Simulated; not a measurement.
# CsO: one crystal by all-electron and frozen-core methods

Does the method matter for CsO? The same cell, functional and mesh are run with full-potential LAPW, PAW with frozen cores and all-electron PAW on datasets made for the crystal.

Program: an electronic-structure code. Level of theory: DFT PBE, scalar-relativistic. These are calculated values, not measurements.

**1. The starting structure**

Symmetry: Immm, No. 71, orthorhombic system. Conventional cell: a = 4.322 Å, b = 6.430 Å, c = 7.517 Å, α = 90.00°, β = 90.00°, γ = 90.00°. Cs (site symmetry mm2) has 6 O at 2.97 to 3.08 Å as nearest neighbours. Around O (site symmetry m2m) lie 1 O at 1.54 Å.

Structure file:

```
Cs O
1.0
    -2.16100    3.21500    3.75850
     2.16100   -3.21500    3.75850
     2.16100    3.21500   -3.75850
Cs O
2 2
Cartesian
  0.0000 0.0000 1.8793
  0.0000 0.0000 5.6378
  0.0000 3.9866 0.0000
  0.0000 2.4434 0.0000
```

Structure: COD 9008991, as refined from experiment and not relaxed.

Atoms are numbered in the order of the input: Cs1, Cs2, O3, O4.

**2. Full-potential LAPW**

Input file input.yaml:

```yaml
crystal:
  lattice:
    - [-2.161, 3.215, 3.7585]
    - [2.161, -3.215, 3.7585]
    - [2.161, 3.215, -3.7585]
  atoms:
    - { symbol: Cs, position: [0.25, 0.25, 0.0] }
    - { symbol: Cs, position: [0.75, 0.75, 0.0] }
    - { symbol: O, position: [0.62, 0.0, 0.62] }
    - { symbol: O, position: [0.38, 0.0, 0.38] }
kpoints:
  mp_grid: { grid: [5, 6, 7] }
  band_path:
    path:
      - [0.0, 0.0, 0.0]
      - [0.5, 0.5, -0.5]
      - [0.3326457325, 0.6673542675, -0.3326457325]
      - [-0.3326457325, 0.3326457325, 0.3326457325]
      - [0.0, 0.0, 0.0]
      - [0.4329249117, -0.4329249117, 0.4329249117]
      - [0.5670750883, 0.4329249117, -0.4329249117]
      - [0.5, 0.5, -0.5]
      - [0.0, 0.0, 0.0]
    npoints: 8
scf:
  occupations: { method: fermi_dirac, width: 0.01 }
hamiltonian:
  xc: pbe
  pseudopotentials: { kind: all_electron, lapw: { basis_error: 0.001 } }
output:
  forces: true
  stress: true
  eigenvalues: true
  populations: true
  dos: { projected: true, de: 0.2, e_range: [-14, 8] }
```

What it wrote:

```text
Warning: crystal.symmetry: narrowed to the stabiliser of the k-point mesh — unitary ops 8 → 2; excluded 6 operations that carry a point of the 5×6×7 mesh (shift [0, 0, 0]) off the mesh (the run samples exactly the mesh kpoints.mp_grid names, as under crystal.symmetry.detect: false, and its converged state has the mesh's symmetry, not the crystal's; ε∞, the Born charges and the force constants of a linear response (`dielectric:` by the response, `phonons.method: dfpt`) are averaged over those of the crystal's operations that the state keeps within a tolerance, where `mesh_tensors`, `unaveraged_element` or `gamma_mean_max_change_ev_ang2` stands beside them; a row that `dielectric.field_direction` solves alone is averaged likewise, with nothing beside; a Γ-centred mesh of equal divisions is mapped onto itself by every operation and keeps the whole group, as does a half-shifted one under kpoints.further_shifts: images)
Cs: projections on atomic orbitals take those of the free atom 1s2 2s2 2p6 3s2 3p6 3d10 4s2 4p6 4d10 5s2 5p6 6s1, of charge +0.00 (hamiltonian.pseudopotentials.projection_atoms)
O: projections on atomic orbitals take those of the free atom 1s2 2s2 2p4, of charge +0.00 (hamiltonian.pseudopotentials.projection_atoms)
LAPW: plane waves up to 12.151 Å⁻¹, error target 1.0e-3 eV per atom; small_component_spin mean_spin; O in spheres of 0.772 Å, 8 of its electrons in bands, Dirac shells []; Cs in spheres of 1.000 Å, 37 of its electrons in bands, Dirac shells []
Engine: dft
Pseudopotentials: kind: all_electron
Pseudopotential: Cs, LAPW, valence charge 37, Koelling and Harmon's equation, gaussian nucleus
Pseudopotential: O, LAPW, valence charge 8, Koelling and Harmon's equation, gaussian nucleus
Functional definition: PBE
  parameter kappa = 0.804
  parameter beta = 0.06672455060314922
  exchange = pbe_x(kappa = kappa, mu = beta*pi^2/3)
  correlation = pbe_c(beta = beta)
Crystal: 4 atoms, lattice volume = 104.450 Å³
Basis set: ecut = 562.4875514427537 eV, 3147 PW (Γ), FFT grids on a1, a2+a3, a3, exchange–correlation at level 2
Bands: 54, of which v1, the nominal top of the filled ones, is band 45 counted from 1 (44 counted from 0)
Symmetry: 2 space group operations
k-points: 106 of 210
Non-local potential: Cs, projectors of the file, none
Non-local potential: O, projectors of the file, none
Initial density: superposition of atomic densities (chi_scale 0.1, normalization cell, long waves kept (reshape's long-wave potential 0.01 eV rms))
Initial wavefunctions: plane waves of lowest kinetic energy (no species holds an atomic orbital)
Functional: x = pbe(κ = 0.804, μ = 0.2195149727645171), c = pbe(β = 0.06672455060314922)
iter 1 solved again at ethr=9.21e-3 eV; its pass at ethr=1.00e-1 eV (dr2=8.29e0 eV) is discarded
SCF iter   1: F=—  HF=-427870.467472 eV  |F-HF|=—  |Δ(HF+E_count)|=         —  Δρ=7.05e-2  dr2=8.29e0  ethr=9.21e-3  ⟨swp⟩=2.1  Hψ=36569  notcnv=0
preconditioner: auto → Resta (q_TF=auto, 2.661 Å⁻¹)  ε∞=2.6  [insulator: Δε(μ)=3.781 eV  Ē_g=15.607 eV  σ=0.010 eV  W_gap=1.00  n_scr=36 (ndim 8)  ℏωp=19.9 eV  f_vac=0.199  D(μ)=0.00/eV (n_scr^D=0)  ε∞_Penn≈2.6]
iter 2 solved again at ethr=7.70e-4 eV; its pass at ethr=9.21e-3 eV (dr2=6.93e-1 eV) is discarded
SCF iter   2: F=—  HF=-427867.234280 eV  |F-HF|=—  |Δ(HF+E_count)|=    3.23e0  Δρ=2.35e-2  dr2=6.93e-1  ethr=7.70e-4  ⟨swp⟩=2.0  Hψ=29202  notcnv=0
SCF iter   3: F=—  HF=-427866.988611 eV  |F-HF|=—  |Δ(HF+E_count)|=   2.46e-1  Δρ=1.39e-2  dr2=4.13e-1  ethr=7.70e-4  ⟨swp⟩=3.0  Hψ=16546  notcnv=0
SCF iter   4: F=—  HF=-427866.896629 eV  |F-HF|=—  |Δ(HF+E_count)|=         —  Δρ=6.00e-3  dr2=3.92e-2  ethr=4.59e-4  ⟨swp⟩=3.2  Hψ=16905  notcnv=0
the basis was enlarged: its passes take 260.4 KiB over the memory plan, 1 of 1 planned eigensolver slots
SCF iter   5: F=—  HF=-427866.895445 eV  |F-HF|=—  |Δ(HF+E_count)|=   1.18e-3  Δρ=1.15e-3  dr2=4.09e-3  ethr=4.36e-5  ⟨swp⟩=3.0  Hψ=17763  notcnv=0
SCF iter   6: F=—  HF=-427866.897519 eV  |F-HF|=—  |Δ(HF+E_count)|=   2.07e-3  Δρ=4.86e-4  dr2=4.51e-4  ethr=4.54e-6  ⟨swp⟩=3.0  Hψ=17740  notcnv=0
SCF iter   7: F=—  HF=-427866.897772 eV  |F-HF|=—  |Δ(HF+E_count)|=   2.53e-4  Δρ=1.47e-4  dr2=4.81e-5  ethr=5.01e-7  ⟨swp⟩=3.0  Hψ=17552  notcnv=0
SCF iter   8: F=—  HF=-427866.897783 eV  |F-HF|=—  |Δ(HF+E_count)|=   1.06e-5  Δρ=9.41e-5  dr2=1.70e-5  ethr=5.34e-8  ⟨swp⟩=3.0  Hψ=16212  notcnv=0
SCF iter   9: F=—  HF=-427866.897785 eV  |F-HF|=—  |Δ(HF+E_count)|=   1.70e-6  Δρ=1.37e-5  dr2=3.63e-7  ethr=1.89e-8  ⟨swp⟩=3.0  Hψ=16342  notcnv=0
SCF iter  10: F=-427866.897785 eV  HF=-427866.897785 eV  |F-HF|=3.78e-9  |Δ(HF+E_count)|=   1.85e-7  Δρ=4.33e-6  dr2=2.74e-8  ethr=4.03e-10  ⟨swp⟩=3.0  Hψ=16092  notcnv=0
SCF 1 converged in 10 iterations: F = -427866.897785 eV  dr2 = 2.74e-8
NSCF: frozen V_eff on 65 k-points
SCF converged after 10 iterations
Free energy (F): -427866.897785 eV
Harris-Foulkes:  -427866.897785 eV  (|F-HF|=3.78e-9)
Internal energy: -427866.897785 eV  (E = F + TS)
E sigma→0 (E₀):  -427866.897785 eV
Fermi energy:    10.075387 eV
--- Per-component energies (eV) ---
  E_band       = -19646.214214
  E_kinetic    = 454591.075457
  E_xc         = -10947.975947
  E_electrostatic = -871509.997295  (all electrons and nuclei)
  E_smearing   = -0.000000  (= −TS)
  E_closure    = 0.000000  (closes the sum)
  E_atoms      = -427851.233337  (free atoms, spherical and without spin; not in F)
  Σ components = -427866.897785   (vs F -427866.897785, Δ=0.00e0)
  Basis errors (estimates in eV, not in F): energy 5.6e-4 per atom: plane waves 5.3e-4 (3.3e-4 summed), levels above the bands 2.8e-255, relativity 4.1e-8, radial functions 2.8e-5, core shells 2.8e-7; eigenvalues (radial functions only) 8.7e-6; not estimated: angular momenta, meshes, grids; target (lapw.basis_error) 1.0e-3; muffin-tin radii O 0.772 Å, Cs 1.000 Å
--- Forces (eV/Å), atoms counted from 1 ---
  atom   1  Cs     0.00000112     0.00000144     0.12837781
  atom   2  Cs    -0.00000112    -0.00000144    -0.12837781
  atom   3  O     -0.00000078    -0.65602022     0.00000242
  atom   4  O      0.00000078     0.65602022    -0.00000242
  max |Σ_I F_I| component: 0.00e0 eV/Å
--- Stress (GPa, compression-positive) ---
        0.913002       0.000003      -0.000003
        0.000003      -0.141645      -0.000006
       -0.000003      -0.000006       1.074449
  P = ⅓ Tr σ = 0.6153 GPa (6.153 kbar)
--- Band table (eV; the first three rows and the last of 106) ---
  k-point 0: bands = ["-693.3958", "-693.3958", "-693.3949", "-693.3949", "-693.3934", "-693.3934", "-693.3933", "-693.3933", "-693.3932", "-693.3932", "-496.8210", "-496.8209", "-205.8932", "-205.8932", "-146.4336", "-146.4336", "-146.4325", "-146.4325", "-146.4279", "-146.4279", "-59.9623", "-59.9617", "-59.9577", "-59.9575", "-59.9554", "-59.9553", "-59.9553", "-59.9550", "-59.9548", "-59.9546", "-12.9732", "-12.3627", "-10.5581", "-5.3937", "-0.2289", "-0.0446", "0.6370", "0.8657", "0.9868", "1.2446", "4.0720", "5.5001", "5.5798", "8.4200", "9.1127", "11.1384", "11.2262", "12.1887", "13.4283", "14.3607", "14.4354", "15.3383", "15.8762", "18.2598"]
  k-point 1: bands = ["-693.3958", "-693.3958", "-693.3949", "-693.3949", "-693.3934", "-693.3934", "-693.3933", "-693.3933", "-693.3932", "-693.3932", "-496.8210", "-496.8209", "-205.8932", "-205.8932", "-146.4336", "-146.4336", "-146.4325", "-146.4325", "-146.4279", "-146.4279", "-59.9623", "-59.9617", "-59.9577", "-59.9576", "-59.9554", "-59.9553", "-59.9553", "-59.9550", "-59.9548", "-59.9546", "-12.9172", "-12.3797", "-10.6001", "-5.3917", "-0.1140", "-0.1111", "0.5418", "0.7393", "1.0635", "1.0927", "4.0876", "5.5345", "5.6967", "8.4209", "9.0061", "11.1931", "11.9304", "12.4580", "13.7251", "13.9367", "14.5561", "15.0236", "16.0401", "17.1458"]
  k-point 2: bands = ["-693.3958", "-693.3958", "-693.3949", "-693.3949", "-693.3934", "-693.3934", "-693.3933", "-693.3933", "-693.3932", "-693.3932", "-496.8210", "-496.8209", "-205.8932", "-205.8932", "-146.4336", "-146.4336", "-146.4325", "-146.4325", "-146.4279", "-146.4279", "-59.9622", "-59.9618", "-59.9577", "-59.9576", "-59.9554", "-59.9553", "-59.9552", "-59.9550", "-59.9548", "-59.9547", "-12.7810", "-12.4172", "-10.7044", "-5.3874", "-0.2424", "-0.1258", "0.2639", "0.7088", "0.9904", "1.2089", "4.1240", "5.6536", "5.8799", "8.4287", "8.7095", "11.6031", "12.4968", "13.0748", "13.2599", "14.4544", "15.1656", "15.2086", "15.2132", "16.8753"]
  k-point 105: bands = ["-693.3958", "-693.3958", "-693.3949", "-693.3949", "-693.3934", "-693.3934", "-693.3933", "-693.3933", "-693.3932", "-693.3932", "-496.8210", "-496.8209", "-205.8932", "-205.8932", "-146.4336", "-146.4336", "-146.4325", "-146.4325", "-146.4279", "-146.4279", "-59.9622", "-59.9618", "-59.9576", "-59.9576", "-59.9554", "-59.9553", "-59.9552", "-59.9550", "-59.9548", "-59.9547", "-12.7417", "-12.4400", "-10.7221", "-5.3932", "-0.1763", "-0.0864", "0.2886", "0.6685", "0.9207", "1.0627", "4.1444", "5.7538", "5.8619", "8.4268", "8.6798", "11.7504", "12.5292", "13.0490", "13.5384", "14.5693", "15.1418", "15.4504", "15.4938", "16.9190"]
--- Löwdin populations: 4 sites ---
  site symbol       q [e]
     0     Cs     54.1023
     1     Cs     54.1023
     2      O      8.7278
     3      O      8.7278
  spilling = 0.002697 (of n_electrons = 126.000000)
```

Wall time 10 min (1 thread, shared host).

Result: pressure 0.62 GPa; gap 1.81 eV, indirect from Γ to Γ–Y0; largest force 0.656 eV/Å.

Levels at the path's labelled points, in eV from the valence-band top:

| point | band 42 | band 43 | band 44 | band 45 | band 46 | band 47 | band 48 |
| --- | --- | --- | --- | --- | --- | --- | --- |
| Γ | -3.61 | -3.53 | -0.69 | 0.00 | 2.03 | 2.11 | 3.08 |
| X | -3.72 | -3.26 | -0.62 | -0.43 | 2.21 | 3.31 | 3.91 |
| F2 | -3.28 | -3.21 | -0.61 | -0.59 | 2.84 | 3.28 | 4.53 |
| Σ0 | -3.28 | -3.21 | -0.61 | -0.59 | 2.84 | 3.28 | 4.53 |
| Γ | -3.61 | -3.53 | -0.69 | 0.00 | 2.03 | 2.11 | 3.08 |
| Y0 | -3.67 | -3.28 | -0.62 | -0.43 | 2.25 | 3.18 | 4.08 |
| U0 | -3.67 | -3.28 | -0.62 | -0.43 | 2.25 | 3.18 | 4.08 |
| X | -3.72 | -3.26 | -0.62 | -0.43 | 2.21 | 3.31 | 3.91 |
| Γ | -3.61 | -3.53 | -0.69 | 0.00 | 2.03 | 2.11 | 3.08 |

States per cell in windows of 1 eV (zero at the valence-band top; grid of 0.20 eV, so sharp peaks spill over the borders):

| from | to | total | Cs 5p | O 2p | Cs 6s |
| --- | --- | --- | --- | --- | --- |
| -10 | -9 | 4.04 | 3.77 | 0.19 | 0.04 |
| -9 | -8 | 7.17 | 6.88 | 0.18 | 0.07 |
| -8 | -7 | 0.79 | 0.78 | 0.01 | 0.00 |
| -7 | -6 | 0.00 | 0.00 | 0.00 | 0.00 |
| -6 | -5 | 1.70 | 0.08 | 1.45 | 0.03 |
| -5 | -4 | 0.30 | 0.01 | 0.26 | 0.00 |
| -4 | -3 | 4.00 | 0.26 | 3.59 | 0.06 |
| -3 | -2 | 0.00 | 0.00 | 0.00 | 0.00 |
| -2 | -1 | 0.00 | 0.00 | 0.00 | 0.00 |
| -1 | 0 | 4.00 | 0.04 | 3.71 | 0.03 |
| 0 | 1 | 0.00 | 0.00 | 0.00 | 0.00 |
| 1 | 2 | 0.03 | 0.00 | 0.01 | 0.01 |
| 2 | 3 | 2.23 | 0.05 | 0.48 | 0.78 |
| 3 | 4 | 2.82 | 0.02 | 0.84 | 0.32 |
| 4 | 5 | 3.28 | 0.01 | 0.28 | 0.60 |
| 5 | 6 | 3.23 | 0.01 | 0.20 | 0.39 |

**3. PAW with frozen cores**

input.yaml: that of step 2 with these lines changed.

```diff
@@ -28,3 +28,3 @@
   xc: pbe
-  pseudopotentials: { kind: all_electron, lapw: { basis_error: 0.001 } }
+  pseudopotentials: { kind: paw }
 output:
@@ -33,3 +33,5 @@
   eigenvalues: true
+  efg: { contact_densities: true }
   populations: true
+  bader: true
   dos: { projected: true, de: 0.2, e_range: [-14, 8] }
```

What it wrote:

```text
Warning: crystal.symmetry: narrowed to the stabiliser of the k-point mesh — unitary ops 8 → 2; excluded 6 operations that carry a point of the 5×6×7 mesh (shift [0, 0, 0]) off the mesh (the run samples exactly the mesh kpoints.mp_grid names, as under crystal.symmetry.detect: false, and its converged state has the mesh's symmetry, not the crystal's; ε∞, the Born charges and the force constants of a linear response (`dielectric:` by the response, `phonons.method: dfpt`) are averaged over those of the crystal's operations that the state keeps within a tolerance, where `mesh_tensors`, `unaveraged_element` or `gamma_mean_max_change_ev_ang2` stands beside them; a row that `dielectric.field_direction` solves alone is averaged likewise, with nothing beside; a Γ-centred mesh of equal divisions is mapped onto itself by every operation and keeps the whole group, as does a half-shifted one under kpoints.further_shifts: images)
Cs: output.efg is read without spin–orbit coupling, which moves field gradients at and beside such atoms by some per cent and up to a factor of two; PAW files take it under magnetization.noncollinear and magnetization.spin_orbit
[... 1 set-up line as earlier in the session ...]
Pseudopotentials: kind: paw
Pseudopotential: Cs, paw, valence charge 9, recommended cutoff 420 eV (normal)
Pseudopotential: O, paw, valence charge 6, recommended cutoff 420 eV (normal)
[... 5 set-up lines as earlier in the session ...]
Crystal: 4 atoms, lattice volume = 104.450 Å³
Basis set: ecut = 420 eV, 2017 PW (Γ), exchange–correlation on 80×80×80 points (8 copies of the dense FFT grid, shifted against one another)
Bands: 19, of which v1, the nominal top of the filled ones, is band 15 counted from 1 (14 counted from 0)
[... 1 set-up line as earlier in the session ...]
k-points: 106 of 210
Non-local potential: Cs, projectors of the file, l = 0: 3, l = 1: 2, l = 2: 2, l = 3: 2
Non-local potential: O, projectors of the file, l = 0: 2, l = 1: 2, l = 2: 1
PAW form: soft (Blöchl's): semilocal exchange-correlation on the pseudo side does not see the compensation charge
PAW one-centre angular grid: Cs, 194 points (default); XC on 64 Gauss nodes
PAW one-centre angular grid: O, 110 points (default); XC on 64 Gauss nodes
Initial density: superposition of atomic densities (neutral atoms: chi_scale 0, normalization atom), corrected by the library's trained network
Initial wavefunctions: pseudopotential atomic-orbital guess
[... 1 set-up line as earlier in the session ...]
SCF iter   1: F=—  HF=-12475.432384 eV  |F-HF|=—  |Δ(HF+E_count)|=         —  Δρ=2.74e-3  dr2=8.07e-3  ethr=1.77e-3  ⟨swp⟩=6.7  Hψ=11840  notcnv=0
preconditioner: auto → none  [insulator: Δε(μ)=1.869 eV  Ē_g=10.211 eV  σ=0.010 eV  W_gap=1.00  n_scr=16 (ndim 8)  ℏωp=17.8 eV  f_vac=0.085  D(μ)=0.00/eV (n_scr^D=0)  ε∞_Penn≈4.0]
SCF iter   2: F=—  HF=-12475.432869 eV  |F-HF|=—  |Δ(HF+E_count)|=   4.85e-4  Δρ=2.22e-3  dr2=4.01e-3  ethr=2.69e-5  ⟨swp⟩=2.9  Hψ=4956  notcnv=0
SCF iter   3: F=—  HF=-12475.432252 eV  |F-HF|=—  |Δ(HF+E_count)|=   6.17e-4  Δρ=6.98e-4  dr2=3.54e-4  ethr=1.34e-5  ⟨swp⟩=2.1  Hψ=3152  notcnv=0
SCF iter   4: F=—  HF=-12475.432587 eV  |F-HF|=—  |Δ(HF+E_count)|=   3.35e-4  Δρ=1.67e-4  dr2=1.85e-5  ethr=1.18e-6  ⟨swp⟩=2.0  Hψ=3925  notcnv=0
SCF iter   5: F=—  HF=-12475.432604 eV  |F-HF|=—  |Δ(HF+E_count)|=   1.73e-5  Δρ=3.94e-5  dr2=8.39e-7  ethr=6.16e-8  ⟨swp⟩=2.1  Hψ=3220  notcnv=0
SCF iter   6: F=—  HF=-12475.432606 eV  |F-HF|=—  |Δ(HF+E_count)|=   1.62e-6  Δρ=1.21e-5  dr2=1.52e-7  ethr=3.33e-10  ⟨swp⟩=6.8  Hψ=10109  notcnv=0
SCF iter   7: F=-12475.432606 eV  HF=-12475.432606 eV  |F-HF|=1.06e-9  |Δ(HF+E_count)|=   1.67e-8  Δρ=2.48e-6  dr2=6.79e-9  ethr=3.33e-10  ⟨swp⟩=4.5  Hψ=7189  notcnv=0
SCF 1 converged in 7 iterations: F = -12475.432606 eV  dr2 = 6.79e-9
NSCF: frozen V_eff on 65 k-points
SCF converged after 7 iterations
Free energy (F): -12475.432606 eV
Harris-Foulkes:  -12475.432606 eV  (|F-HF|=1.06e-9)
Internal energy: -12475.432606 eV  (E = F + TS)
E sigma→0 (E₀):  -12475.432606 eV
Fermi energy:    7.669337 eV
--- Per-component energies (eV) ---
  E_band       = -83.327295
  E_kinetic    = 633.605303
  E_local      = -1395.522836  (includes V_loc(G=0)·N_el)
  E_nonlocal   = 156.624508
  E_hartree    = 538.052639
  E_xc         = -498.094621
  E_vxc        = -443.738320  (∫ρ·V_xc dr)
  E_paw        = -10447.588191  (= ΣΔE_a)
  E_vpaw       = -110.408853  (= ΣTr[D̂ρ^β])
  E_aug_tail   = 0.004654  (compensation charges beyond the density's cutoff)
  E_ewald      = -1462.514061
  E_smearing   = -0.000000  (= −TS)
  E_closure    = -0.000000  (closes the sum)
  Σ components = -12475.432606   (vs F -12475.432606, Δ=0.00e0)
--- Forces (eV/Å), atoms counted from 1 ---
  atom   1  Cs    -0.00000105     0.00000313     0.12952324
  atom   2  Cs     0.00000105    -0.00000313    -0.12952324
  atom   3  O      0.00000219    -0.65621576     0.00002650
  atom   4  O     -0.00000219     0.65621576    -0.00002650
  max |Σ_I F_I| component: 0.00e0 eV/Å
--- Stress (GPa, compression-positive) ---
        0.908023       0.000046       0.000075
        0.000046      -0.144390       0.000002
        0.000075       0.000002       1.071801
  P = ⅓ Tr σ = 0.6118 GPa (6.118 kbar)
--- PAW observables at the nuclei: V_zz in 10²¹ V/m², potentials from the cell's mean, atoms counted from 1 ---
  atom   1  Cs V_zz =    -0.998017   η = 0.6045   by run symmetry: allowed
            electrostatic potential = -9375.286944 V   contact ρ = 1900605.752773 e/Å³
  atom   2  Cs V_zz =    -0.998017   η = 0.6045   by run symmetry: allowed
            electrostatic potential = -9375.286944 V   contact ρ = 1900605.752773 e/Å³
  atom   3  O  V_zz =   +28.636610   η = 0.0451   by run symmetry: allowed
            electrostatic potential = -623.054575 V   contact ρ = 2160.983984 e/Å³
  atom   4  O  V_zz =   +28.636610   η = 0.0451   by run symmetry: allowed
            electrostatic potential = -623.054575 V   contact ρ = 2160.983984 e/Å³
--- Band table (eV; the first three rows and the last of 106) ---
  k-point 0: bands = ["-15.3782", "-14.7677", "-12.9638", "-7.7999", "-2.6347", "-2.4503", "-1.7688", "-1.5401", "-1.4193", "-1.1611", "1.6691", "3.0931", "3.1732", "6.0154", "6.7077", "8.7324", "8.8187", "9.7832", "11.0210"]
  k-point 1: bands = ["-15.3222", "-14.7847", "-13.0057", "-7.7979", "-2.5198", "-2.5168", "-1.8640", "-1.6666", "-1.3425", "-1.3130", "1.6846", "3.1278", "3.2901", "6.0159", "6.6009", "8.7859", "9.5241", "10.0522", "11.3179"]
  k-point 2: bands = ["-15.1861", "-14.8222", "-13.1101", "-7.7935", "-2.6483", "-2.5317", "-2.1421", "-1.6970", "-1.4154", "-1.1971", "1.7212", "3.2471", "3.4731", "6.0237", "6.3045", "9.1956", "10.0915", "10.6681", "10.8532"]
  k-point 105: bands = ["-15.1468", "-14.8450", "-13.1277", "-7.7993", "-2.5822", "-2.4922", "-2.1174", "-1.7373", "-1.4852", "-1.3431", "1.7415", "3.3473", "3.4551", "6.0216", "6.2745", "9.3430", "10.1237", "10.6417", "11.1323"]
--- Löwdin populations: 4 sites ---
  site symbol       q [e]
     0     Cs      8.1020
     1     Cs      8.1020
     2      O      6.7219
     3      O      6.7219
  spilling = 0.011736 (of n_electrons = 30.000000)
--- Bader charges: 4 sites ---
  site symbol  charge [e]  shift [e]
     0     Cs      0.7877     0.0000
     1     Cs      0.7877     0.0000
     2      O     -0.7877     0.0000
     3      O     -0.7877     0.0000
  estimated error of the sums over rays = 1.2e-4 e
```

Run time: 55 s. Hardware: 1 thread, shared host.

Result: pressure 0.61 GPa; gap 1.80 eV, indirect from Γ to Γ–Y0; largest force 0.656 eV/Å; Vzz Cs1 -1.0, O3 28.6 (10²¹ V/m²).

| atom | Bader charge (e) | basin volume (Å³) |
| --- | --- | --- |
| Cs1 | +0.79 | 35.01 |
| O3 | -0.79 | 15.96 |

(Continued in part 2 of 2.)
